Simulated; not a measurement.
**FeCO3 (C2/c): further runs on one cell**

Aim: for FeCO3 (C2/c) in the cell below, make these runs: field gradients and densities at the nuclei; the cell as listed in the source, atoms relaxed.

Program: an electronic-structure code. Level of theory: DFT PBE+U (U_eff = 4 eV on Fe 3d), scalar-relativistic, plane waves, PAW. These are calculated values, not measurements.

## Step 1: Starting point

The structure is monoclinic, space group C2/c (No. 15). Conventional cell: a = 8.155 Å, b = 4.805 Å, c = 5.886 Å, α = 90.00°, β = 117.46°, γ = 90.00°. Fe (site symmetry -1) is surrounded by 6 O at 2.15 to 2.22 Å. C (site symmetry 2) has 3 O at 1.29 to 1.30 Å as nearest neighbours. O (site symmetry 1) is surrounded by 1 C at 1.29 Å. O (site symmetry 2) is surrounded by 1 C at 1.30 Å.

Cell or atoms stand a little off a more symmetric structure (R-3c at a tolerance of 0.3 Å), so results at this geometry aren't those of that ideal crystal.

As a file:

```cif
data_structure
_symmetry_space_group_name_H-M 'P 1'
_symmetry_Int_Tables_number 1
_cell_length_a 5.8864
_cell_length_b 5.9089
_cell_length_c 5.9089
_cell_angle_alpha 47.986
_cell_angle_beta 47.309
_cell_angle_gamma 47.309
_cell_volume 102.34
loop_
_atom_site_label
_atom_site_type_symbol
_atom_site_fract_x
_atom_site_fract_y
_atom_site_fract_z
_atom_site_occupancy
Fe1 Fe 0.00000 0.00000 0.00000 1
Fe2 Fe 0.50000 0.50000 0.50000 1
C1 C 0.25000 0.25333 0.24667 1
C2 C 0.75000 0.74667 0.75333 1
O1 O 0.52564 0.98197 0.24456 1
O2 O 0.25000 0.52300 0.97700 1
O3 O 0.97436 0.25544 0.51803 1
O4 O 0.47436 0.01803 0.75544 1
O5 O 0.75000 0.47700 0.02300 1
O6 O 0.02564 0.74456 0.48197 1
```

This cell comes from an earlier session at PBE+U (U_eff = 4 eV on Fe 3d): 10.234 Å³/atom at 0.02 GPa, on a 4×4×4 mesh. The large moments point both ways and cancel.

## Step 2: Field gradients and densities at the nuclei

File input.yaml:

```yaml
crystal:
  lattice:
    - [2.3520277352, 1.3579446908, 5.2224002334]
    - [-2.3803353462, 1.4001054151, 5.2238192465]
    - [0.0223584463, -2.7614830914, 5.2238187772]
  atoms:
    - { symbol: Fe, position: [0.0, 0.0, 0.0], spin: 3.84 }
    - { symbol: Fe, position: [0.5, 0.5, 0.5], spin: -3.84 }
    - { symbol: C, position: [0.2500000961, 0.253326224, 0.2466737806] }
    - { symbol: C, position: [0.7499999039, 0.746673776, 0.7533262194] }
    - { symbol: O, position: [0.5256417197, 0.9819720237, 0.2445647568] }
    - { symbol: O, position: [0.2500000519, 0.5230031039, 0.9769969098] }
    - { symbol: O, position: [0.974358481, 0.2554352163, 0.5180278269] }
    - { symbol: O, position: [0.4743582803, 0.0180279763, 0.7554352432] }
    - { symbol: O, position: [0.7499999481, 0.4769968961, 0.0230030902] }
    - { symbol: O, position: [0.025641519, 0.7445647837, 0.4819721731] }
basis:
  ecutwfc: 420
  ecutrho_ratio: 4
kpoints:
  mp_grid: { grid: [4, 4, 4] }
hamiltonian:
  xc: pbe
  hubbard: { sites: [{ species: Fe, l: d, u_eff: 4.0 }] }
  pseudopotentials: { kind: paw, frozen_core: stored }
scf:
  occupations: { method: gaussian, width: 0.05 }
  lower_state_search: "off"
output:
  forces: true
  stress: true
  eigenvalues: true
  populations: true
  hubbard: { sites: [{ species: Fe, l: d }] }
  efg:
    contact_densities: true
    quadrupole_moments_barn: { O: -0.02558, Fe: 0.16 }
magnetization:
  spin_polarized: true
checkpoint:
  read: start.run
  write: ck
  compress: false
  write_wavefunctions: false
  write_every: 100000
```

start.run is the folder with the converged state of an earlier run on this cell.

Launch:

```
dft run input.yaml --threads 4 --pin off --max-ram 10240MiB --backend cpu --events-out ev --progress --plain --runs-dir out
```

Output:

```text
Warning: RAYON_NUM_THREADS=4 ignored (pool sized by the plan → 4); use --threads N
Fe: projections on atomic orbitals take those of the free atom [Ne] 3s2 3p6 3d6 4s2, of charge +0.00 (hamiltonian.pseudopotentials.projection_atoms); the dataset's partial waves leave at most 1.1e-6 of an orbital's norm unspanned inside its sphere
C: projections on atomic orbitals take those of the free atom [He] 2s2 2p2, of charge +0.00 (hamiltonian.pseudopotentials.projection_atoms); the dataset's partial waves leave at most 3.7e-9 of an orbital's norm unspanned inside its sphere
O: projections on atomic orbitals take those of the free atom [He] 2s2 2p4, of charge +0.00 (hamiltonian.pseudopotentials.projection_atoms); the dataset's partial waves leave at most 1.9e-8 of an orbital's norm unspanned inside its sphere
Engine: dft, x86_64-unknown-linux-gnu
Pseudopotentials: kind: paw
Pseudopotential: Fe, paw, valence charge 16, recommended cutoff 420 eV (normal), Fe.paw
Pseudopotential: C, paw, valence charge 4, recommended cutoff 420 eV (normal), C.paw
Pseudopotential: O, paw, valence charge 6, recommended cutoff 420 eV (normal), O.paw
Functional definition: PBE
  parameter kappa = 0.804
  parameter beta = 0.06672455060314922
  exchange = pbe_x(kappa = kappa, mu = beta*pi^2/3)
  correlation = pbe_c(beta = beta)
Crystal: 10 atoms, lattice volume = 102.340 Å³
Basis set: ecut = 420 eV, 1977 PW (Γ), exchange–correlation on 80×80×80 points (8 copies of the dense FFT grid, shifted against one another)
Bands: 52, of which v1, the nominal top of the filled ones, is band 38 counted from 1 (37 counted from 0)
Symmetry: 2 space group operations
Space group: P-1 (ITA 2), of the structure as read, at distance tolerance 4.7e-5 Å
Magnetic group: BNS 15.89 (UNI 96), of the structure as read, at distance tolerance 4.7e-5 Å
k-points: 36 of 64
Non-local potential: Fe, projectors of the file, l = 0: 3, l = 1: 2, l = 2: 3, l = 3: 1
Non-local potential: C, projectors of the file, l = 0: 2, l = 1: 2, l = 2: 1
Non-local potential: O, projectors of the file, l = 0: 2, l = 1: 2, l = 2: 1
PAW form: soft (Blöchl's): semilocal exchange-correlation on the pseudo side does not see the compensation charge
PAW one-centre angular grid: Fe, 590 points (default); XC on 64 Gauss nodes
PAW one-centre angular grid: C, 110 points (default); XC on 64 Gauss nodes
PAW one-centre angular grid: O, 110 points (default); XC on 64 Gauss nodes
Initial density: read from a saved state, or passed on in memory by an earlier SCF of this step, an earlier step, the calling program or the single point that the run made first
Stability of the state it starts from, as read at its close in the collinear treatment: not read negative (Ritz values of 1 − χ₀K, real part plus size of imaginary part, from 0.0092 to 0.0099, by its mixing steps under the symmetry group of the SCF that read it); its run was given moments
Starting moments: Σ|m| = 7.68 μB on 2 of 10 sites; this step starts from the density that it was given
Initial wavefunctions: pseudopotential atomic-orbital guess
Functional: x = pbe(κ = 0.804, μ = 0.2195149727645171), c = pbe(β = 0.06672455060314922)
iter 1 solved again at ethr=5.76e-8 eV; its pass at ethr=3.10e-3 eV (dr2=4.37e-5 eV) is discarded
SCF iter   1: F=—  HF=-12863.173331 eV  |F-HF|=—  |Δ(HF+E_count)|=         —  Δρ=3.37e-7 (↑3.37e-7 ↓3.37e-7)  dr2=1.85e-10  dr2_m=1.72e-11  M=0.000 μB ∫|m|=7.754 μB  β_m=0.30  ethr=5.76e-8  ⟨swp⟩=3.7  Hψ=25534  notcnv=0
eigensolver tolerance schedule: the retry pair's looser diagonalisation over-reported the residual by 236868.86 of it (diagonalisation noise at an unbounded share of the residual, at the tolerance the schedule requests for it); recorded, not acted on — ethr = c·dr2/N_el stays at c = 1.0e-1
preconditioner: auto → Resta (q_TF=auto, 2.596 Å⁻¹)  ε∞=4.6  [insulator: Δε(μ)=3.472 eV  Ē_g=14.986 eV  σ=0.050 eV  W_gap=1.00  n_scr=28 (ndim 8)  ℏωp=28.4 eV  f_vac=0.032  D(μ)=0.00/eV (n_scr^D=0)  ε∞_Penn≈4.6]
spin=Collinear: Resta preconditioning applied to the charge; magnetization (m = ρ↑ − ρ↓) channel mixes plain (no charge-response kernel on spin).
SCF iter   2: F=-12863.173331 eV  HF=-12863.173331 eV  |F-HF|=3.09e-11  |Δ(HF+E_count)|=   7.06e-8  Δρ=1.96e-7 (↑1.96e-7 ↓1.93e-7)  dr2=3.95e-11  dr2_m=1.25e-11  M=0.000 μB ∫|m|=7.754 μB  ethr=1.00e-12  ⟨swp⟩=8.9  Hψ=13827  notcnv=0
SCF 1 converged in 2 iterations: F = -12863.173331 eV  dr2 = 3.95e-11
SCF converged after 2 iterations
Magnetization: 0.0000 μB (38.0000 up, 38.0000 down)
Absolute magnetization: 7.7565 μB (∫|ρ↑−ρ↓|, with the PAW one-centre terms)
Spin contamination: 3.9969 ħ² per cell (⟨S²⟩ above its minimum at these occupations)
Per-site moments (μB) at R_I (Å): [(3.4870434652909443, 0.8868007270480843), (-3.4870436836098087, 0.8868008392988155), (1.5989309627746898e-9, 0.5338698977559723), (1.5989309851369552e-9, 0.533869897755972), (0.0018160251227980543, 0.533869977424316), (-2.8977101274379705e-10, 0.5345596127862363), (-0.0018160138876041048, 0.5338698977559723), (0.0018160251227981713, 0.5338699774243163), (-2.897710231404912e-10, 0.5345596127862361), (-0.0018160138876040133, 0.533869897755972)]
Free energy (F): -12863.173331 eV
Harris-Foulkes:  -12863.173331 eV  (|F-HF|=3.09e-11)
Internal energy: -12863.173331 eV  (E = F + TS)
E sigma→0 (E₀):  -12863.173331 eV
Fermi energy:    8.672226 eV
--- Per-component energies (eV) ---
  E_band       = -885.766486
  E_kinetic    = 1906.909804
  E_local      = -8160.610782  (includes V_loc(G=0)·N_el)
  E_nonlocal   = 811.020244
  E_hartree    = 3196.925057
  E_xc         = -760.172090
  E_vxc        = -968.125779  (∫ρ·V_xc dr)
  E_hubbard    = 0.947804  (on-site DFT+U / exact-exchange correction)
  E_vhub       = -22.922878  (the Hubbard potential's part of the band-sum identity)
  E_paw        = -3894.641600  (= ΣΔE_a)
  E_vpaw       = -845.903942  (= ΣTr[D̂ρ^β])
  E_aug_tail   = 0.016923  (compensation charges beyond the density's cutoff)
  E_ewald      = -5963.568690
  E_smearing   = -0.000000  (= −TS)
  E_closure    = 0.000000  (closes the sum)
  Σ components = -12863.173331   (vs F -12863.173331, Δ=0.00e0)
--- Forces (eV/Å), atoms counted from 1 ---
  atom   1  Fe     0.00000000     0.00000000     0.00000000
  atom   2  Fe     0.00000000     0.00000000     0.00000000
  atom   3  C     -0.00329855     0.00571092    -0.00000922
  atom   4  C      0.00329855    -0.00571092     0.00000922
  atom   5  O     -0.00105961    -0.00113285     0.00137285
  atom   6  O      0.00165443    -0.00286110     0.00000066
  atom   7  O      0.00151012     0.00034766    -0.00136908
  atom   8  O      0.00105961     0.00113285    -0.00137285
  atom   9  O     -0.00165443     0.00286110    -0.00000066
  atom  10  O     -0.00151012    -0.00034766     0.00136908
  max |Σ_I F_I| component: 2.17e-19 eV/Å
--- Stress (GPa, compression-positive) ---
        0.019028      -0.004008      -0.015298
       -0.004007       0.023663      -0.008838
       -0.015288      -0.008832       0.014553
  P = ⅓ Tr σ = 0.0191 GPa (0.191 kbar)
--- PAW observables at the nuclei: V_zz in 10²¹ V/m², potentials from the cell's mean, atoms counted from 1 ---
  atom   1  Fe V_zz =   +18.207148   η = 0.1859   by run symmetry: allowed   C_q = +70.4395 MHz
            electrostatic potential = -3201.867355 V   contact ρ = 100553.127800 e/Å³   contact ρ_s (e/Å³): all electrons -3.969150, valence +4.825339
  atom   2  Fe V_zz =   +18.207155   η = 0.1859   by run symmetry: allowed   C_q = +70.4395 MHz
            electrostatic potential = -3201.867363 V   contact ρ = 100553.127790 e/Å³   contact ρ_s (e/Å³): all electrons +3.969151, valence -4.825338
  atom   3  C  V_zz =    +2.451194   η = 0.0163   by run symmetry: allowed
            electrostatic potential = -410.326156 V   contact ρ = 867.171910 e/Å³   contact ρ_s (e/Å³): all electrons -0.000000, valence -0.000000
  atom   4  C  V_zz =    +2.451194   η = 0.0163   by run symmetry: allowed
            electrostatic potential = -410.326156 V   contact ρ = 867.171910 e/Å³   contact ρ_s (e/Å³): all electrons -0.000000, valence -0.000000
  atom   5  O  V_zz =   +12.181894   η = 0.9589   by run symmetry: allowed   C_q = -7.5348 MHz
            electrostatic potential = -621.416498 V   contact ρ = 2156.233169 e/Å³   contact ρ_s (e/Å³): all electrons +0.008937, valence +0.012989
  atom   6  O  V_zz =   +12.165307   η = 0.9328   by run symmetry: allowed   C_q = -7.5245 MHz
            electrostatic potential = -621.428391 V   contact ρ = 2156.253767 e/Å³   contact ρ_s (e/Å³): all electrons +0.000000, valence +0.000000
  atom   7  O  V_zz =   +12.181898   η = 0.9589   by run symmetry: allowed   C_q = -7.5348 MHz
            electrostatic potential = -621.416510 V   contact ρ = 2156.233168 e/Å³   contact ρ_s (e/Å³): all electrons -0.008937, valence -0.012989
  atom   8  O  V_zz =   +12.181894   η = 0.9589   by run symmetry: allowed   C_q = -7.5348 MHz
            electrostatic potential = -621.416498 V   contact ρ = 2156.233169 e/Å³   contact ρ_s (e/Å³): all electrons +0.008937, valence +0.012989
  atom   9  O  V_zz =   +12.165307   η = 0.9328   by run symmetry: allowed   C_q = -7.5245 MHz
            electrostatic potential = -621.428391 V   contact ρ = 2156.253767 e/Å³   contact ρ_s (e/Å³): all electrons +0.000000, valence +0.000000
  atom  10  O  V_zz =   +12.181898   η = 0.9589   by run symmetry: allowed   C_q = -7.5348 MHz
            electrostatic potential = -621.416510 V   contact ρ = 2156.233168 e/Å³   contact ρ_s (e/Å³): all electrons -0.008937, valence -0.012989
--- Band table (eV; the first three rows and the last of 72) ---
  k-point 0 ↑: bands = ["-81.2913", "-76.9908", "-48.4379", "-46.8630", "-46.6922", "-43.5069", "-42.9873", "-42.9052", "-15.6500", "-15.2464", "-12.3513", "-12.3237", "-12.1819", "-12.1588", "-2.2467", "-1.9877", "-0.6646", "-0.4436", "-0.3081", "-0.1476", "-0.1143", "1.5930", "2.1417", "2.3698", "2.7529", "3.0359", "4.0403", "4.2077", "4.2885", "4.5110", "4.7044", "4.8218", "5.2772", "5.5492", "5.5721", "5.9292", "5.9674", "6.7950", "10.6409", "10.8353", "11.2956", "11.5214", "11.5722", "12.0314", "12.3717", "16.0347", "17.3487", "17.7973", "18.0432", "18.4410", "18.5912", "18.8717"]
  k-point 1 ↑: bands = ["-81.2913", "-76.9908", "-48.4379", "-46.8630", "-46.6922", "-43.5069", "-42.9874", "-42.9053", "-15.5469", "-15.2652", "-12.3714", "-12.3402", "-12.2834", "-12.2258", "-1.9968", "-1.8588", "-0.4569", "-0.3524", "-0.1832", "-0.0101", "0.0104", "1.0750", "2.1712", "2.6004", "2.8631", "3.0296", "3.6570", "3.6991", "4.0199", "4.3841", "4.7167", "4.9232", "5.0847", "5.3357", "5.5738", "5.9211", "6.1889", "6.7570", "10.7289", "10.8210", "11.1487", "11.7513", "11.8811", "12.3244", "12.7886", "16.0737", "16.7530", "16.9205", "17.3672", "18.0760", "18.3750", "19.0234"]
  k-point 2 ↑: bands = ["-81.2914", "-76.9908", "-48.4379", "-46.8630", "-46.6922", "-43.5069", "-42.9875", "-42.9053", "-15.3749", "-15.3473", "-12.4148", "-12.4035", "-12.3198", "-12.2926", "-1.8186", "-1.6169", "-0.4246", "-0.1807", "-0.0239", "0.2009", "0.4222", "0.7030", "2.0010", "2.3396", "2.7798", "3.0650", "3.2948", "3.7239", "3.9020", "4.0545", "4.4358", "4.6734", "4.8860", "5.3364", "5.7567", "6.0265", "6.6191", "6.6961", "10.7472", "10.8164", "11.1241", "11.7158", "11.9967", "12.8003", "13.9730", "14.4826", "16.3670", "16.5637", "17.5756", "17.6036", "18.2274", "18.5087"]
  k-point 35 ↓: bands = ["-81.2913", "-76.9908", "-48.4379", "-46.8630", "-46.6922", "-43.5069", "-42.9873", "-42.9053", "-15.4538", "-15.4518", "-12.2830", "-12.2575", "-12.2530", "-12.2277", "-2.2777", "-2.2123", "-0.4583", "-0.3613", "-0.0632", "-0.0328", "0.4891", "0.6378", "2.1722", "2.3890", "2.7809", "3.0346", "3.8538", "4.0405", "4.2720", "4.8571", "4.9682", "5.0836", "5.0995", "5.1870", "5.3442", "5.9276", "5.9966", "6.7566", "10.4080", "10.8136", "11.0525", "11.4358", "11.7685", "12.3212", "13.6929", "13.8999", "17.8321", "17.9324", "18.1951", "18.3443", "18.3630", "18.5423"]
Occupation matrices written to <dir>
--- Löwdin populations: 10 sites ---
  site symbol       q [e]    m [muB]
     0     Fe     14.6560     3.7528
     1     Fe     14.6560    -3.7528
     2      C      3.2813     0.0000
     3      C      3.2813     0.0000
     4      O      6.5959     0.0066
     5      O      6.5954     0.0000
     6      O      6.5959    -0.0066
     7      O      6.5959     0.0066
     8      O      6.5954     0.0000
     9      O      6.5959    -0.0066
  spilling = 0.007252 (of n_electrons = 76.000000)
--- Occupation matrices: 2 shells (run DFT+U table (all-electron-ortho-atomic); ε = 6.38e-3) ---
  Fe0 d_3D: site group Ci (-1)
  Fe0 d_3D up     Tr n = 4.9817  λ = 0.993 0.993 0.998 0.998 0.999  [5× z2 0.20 (T2g 0.60) Ag(1.00)]
  Fe0 d_3D dn     Tr n = 1.2229  λ = 0.018 0.026 0.081 0.105 0.993  [x2-y2 0.63 (T2g 0.97) Ag(1.00) | z2 0.97 (T2g 0.99) Ag(1.00) | yz 0.52 (Eg 0.98) Ag(1.00) | xz 0.52 (Eg 0.98) Ag(1.00) | xy 0.57 (T2g 0.99) Ag(1.00)]
  Fe1 d_3D: site group Ci (-1)
  Fe1 d_3D up     Tr n = 1.2229  λ = 0.018 0.026 0.081 0.105 0.993  [xy 0.74 (T2g 0.97) Ag(1.00) | z2 0.97 (T2g 0.99) Ag(1.00) | yz 0.61 (Eg 0.98) Ag(1.00) | xz 0.56 (Eg 0.98) Ag(1.00) | x2-y2 0.70 (T2g 0.99) Ag(1.00)]
  Fe1 d_3D dn     Tr n = 4.9817  λ = 0.993 0.993 0.998 0.998 0.999  [5× z2 0.20 (T2g 0.60) Ag(1.00)]
  Tr n, λ and their labels are of the run-group-symmetrised matrices; stabiliser: 4 of 8 elements of G0×{1,Θ} (closed), max defect 3.3e-6 at τ = 1.4e-3
```

Run time: 8 s. Hardware: 4 threads of Intel Xeon Platinum 8259CL at 2.50GHz (Skylake/Cascade Lake), shared host; peak memory 0.8 GiB.

This gives: volume 10.234 Å³/atom, pressure 0.02 GPa, mesh gap 3.47 eV, moments in the atoms' spheres Fe 3.49, -3.49 μB.

```tsv
site	Vzz (10²¹ V/m²)	η	isotope	CQ (MHz)
Fe1	18.207	0.19	57Fe	70.44
Fe2	18.207	0.19	57Fe	70.44
C3	2.451	0.02	-	-
C4	2.451	0.02	-	-
O5	12.182	0.96	17O	-7.53
O6	12.165	0.93	17O	-7.52
O7	12.182	0.96	17O	-7.53
O8	12.182	0.96	17O	-7.53
O9	12.165	0.93	17O	-7.52
O10	12.182	0.96	17O	-7.53
```

(Part 1 of 2 ends here.)
